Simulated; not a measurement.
## Molecular dynamics of BiPbBrO2

Input:

```yaml
accuracy: low
crystal:
  lattice:
    - [0.0, 0.0, -13.619037]
    - [-4.139342, 4.139342, 0.0]
    - [4.139342, 4.139342, -13.619037]
  atoms:
    - { symbol: Bi, position: [0.16476914, 0.43474139, 0.00510299] }
    - { symbol: Pb, position: [0.79532051, 0.39431769, 0.10175901] }
    - { symbol: Br, position: [0.47618061, 0.54637837, 0.03010005] }
    - { symbol: O, position: [1.04452956, 0.791292, 0.21805618] }
    - { symbol: O, position: [1.00008947, 0.23883667, 0.27590119] }
    - { symbol: Bi, position: [0.13013816, 0.55731332, 0.56841955] }
    - { symbol: Pb, position: [0.86294206, 0.56184354, 0.49413502] }
    - { symbol: Br, position: [0.48546846, 0.34613446, 0.56244344] }
    - { symbol: O, position: [0.95288579, 0.70407767, 0.82183509] }
    - { symbol: O, position: [0.95816558, 0.1876723, 0.80341989] }
    - { symbol: Bi, position: [0.6923256, -0.04433275, -0.00573028] }
    - { symbol: Pb, position: [0.32686985, -0.02767081, 0.03907191] }
    - { symbol: Br, position: [-0.00614503, -0.03385971, 0.00954228] }
    - { symbol: O, position: [0.40798944, 0.30697898, 0.37628304] }
    - { symbol: O, position: [0.44129317, 0.73792933, 0.31191818] }
    - { symbol: Bi, position: [0.71302585, -0.03218282, 0.44867216] }
    - { symbol: Pb, position: [0.2957753, -0.09734488, 0.57805861] }
    - { symbol: Br, position: [0.02983601, -0.01493615, 0.45602234] }
    - { symbol: O, position: [0.57276017, 0.18603185, 0.66327613] }
    - { symbol: O, position: [0.42555134, 0.62348488, 0.84255387] }
basis:
  ecutwfc: 420.0
kpoints:
  mp_grid: { grid: [2, 2, 2] }
hamiltonian:
  xc: pbe
  dispersion: d3bj
scf:
  occupations: { method: fermi_dirac, width: 0.3 }
  lower_state_search: "off"
md:
  timestep: 0.75
  n_steps: 289
  ensemble: nvt_langevin
  temperature: 2800.0
  initial_velocities: maxwell_boltzmann
  seed: 330
  friction: 0.02
  temperature_schedule:
    - { n_steps: 217, end_temperature: 300.0 }
    - { n_steps: 72, end_temperature: 300.0 }
```

Launched with:

```bash
$ dft run input.yaml --threads 2 --pin off --max-ram 5120MiB --backend cpu --events-out ev --progress --plain --runs-dir out
```

It goes on from the last frame of an earlier run, with new velocities.

Output, in part (warnings, step lines):

```
WARN: dispersion: an atom stands within reach of a switch of its C6 between two reference coordination numbers of its element: through that C6 alone, e_disp changes by 0.025 eV or more while the distances to its neighbours run over a stretch of 0.05 Å that contains this geometry (sites counted from …
md step     0: t =     0.00 fs  T =  2660.0 K (target 2800.0 K)  F+E_penalty+E_count = -112884.85137514 eV  E_kin = 6.876632 eV  (10 SCF iters)
md step     1: t =     0.75 fs  T =  2569.8 K (target 2794.2 K)  F+E_penalty+E_count = -112884.81883745 eV  E_kin = 6.643362 eV  (8 SCF iters)
md step     2: t =     1.50 fs  T =  2826.8 K (target 2782.7 K)  F+E_penalty+E_count = -112884.79968495 eV  E_kin = 7.307972 eV  (8 SCF iters)
md step     3: t =     2.25 fs  T =  2957.3 K (target 2771.2 K)  F+E_penalty+E_count = -112884.79147012 eV  E_kin = 7.645174 eV  (8 SCF iters)
md step     4: t =     3.00 fs  T =  2764.3 K (target 2759.7 K)  F+E_penalty+E_count = -112884.78838085 eV  E_kin = 7.146248 eV  (8 SCF iters)
md step     5: t =     3.75 fs  T =  2925.6 K (target 2748.2 K)  F+E_penalty+E_count = -112884.80428537 eV  E_kin = 7.563304 eV  (6 SCF iters)
md step     6: t =     4.50 fs  T =  3175.2 K (target 2736.6 K)  F+E_penalty+E_count = -112884.83064407 eV  E_kin = 8.208566 eV  (6 SCF iters)
md step     7: t =     5.25 fs  T =  3267.2 K (target 2725.1 K)  F+E_penalty+E_count = -112884.85656808 eV  E_kin = 8.446315 eV  (6 SCF iters)
[... lines left out ...]
md step   288: t =   216.00 fs  T =   589.5 K (target 300.0 K)  F+E_penalty+E_count = -112890.17591701 eV  E_kin = 1.523878 eV  (5 SCF iters)
md step   289: t =   216.75 fs  T =   573.0 K (target 300.0 K)  F+E_penalty+E_count = -112890.20374299 eV  E_kin = 1.481210 eV  (7 SCF iters)
```

The steps, from the saved trajectory:

```csv
time (fs),T (K),potential energy less start (eV)
0.0,2660,0.000
6.8,3229,-0.069
13.5,3634,-0.914
20.2,2648,-1.335
27.0,2235,-1.198
33.8,2225,-0.814
40.5,2257,-1.070
47.2,2694,-1.263
54.0,2868,-1.962
60.8,2547,-2.589
67.5,2282,-2.017
74.2,1994,-1.746
81.0,1656,-2.447
87.8,1396,-2.255
94.5,1248,-1.692
101.2,1380,-1.910
108.0,1527,-2.625
114.8,1724,-2.952
121.5,1405,-2.739
128.2,1320,-2.577
135.0,986,-2.552
141.8,1092,-2.866
148.5,1217,-3.259
155.2,1157,-3.469
162.0,928,-3.614
168.8,823,-3.668
175.5,769,-3.913
182.2,696,-4.299
189.0,637,-4.556
195.8,677,-4.753
202.5,613,-4.878
209.2,566,-5.083
216.0,589,-5.325
```

All steps were run. The schedule's set-point averaged 509 K over the second half and the system 972 K, so it lags behind the ramp. A run of 0.22 ps of so small a system gives no equilibrium averages. Limits of this set-up: coarse k mesh, low accuracy level.

Mean squared displacements from the first frame to the last, about the centre of mass: Bi 0.21 Å², Pb 0.27 Å², Br 0.27 Å², O 0.42 Å².

Last frame:

```xyz
20
Lattice="0.0000 0.0000 -13.6190 -4.1393 4.1393 0.0000 4.1393 4.1393 -13.6190" Properties=species:S:1:pos:R:3
Bi -1.654 1.929 -2.477
Pb -1.395 1.701 -11.954
Br -1.547 2.850 -6.820
O -1.409 3.993 -17.029
O 0.275 1.655 -17.197
Bi 0.006 4.132 -9.215
Pb 0.432 4.265 -18.496
Br 1.043 3.567 -13.957
O 0.640 6.133 -23.469
O 2.863 4.206 -24.120
Bi 0.179 -0.307 -8.822
Pb 0.187 -0.225 -4.943
Br 0.579 -0.117 0.065
O 0.237 2.968 -10.901
O -2.247 4.750 -9.570
Bi 2.254 1.877 -16.176
Pb 2.419 2.140 -11.424
Br 2.208 2.398 -6.593
O 2.208 3.992 -17.151
O 0.425 6.230 -17.095
```

Run time: 27 min on 2 threads of Intel(R) Xeon(R) Platinum 8488C (Sapphire Rapids), with other jobs on the host, peak memory 1.5 GiB.
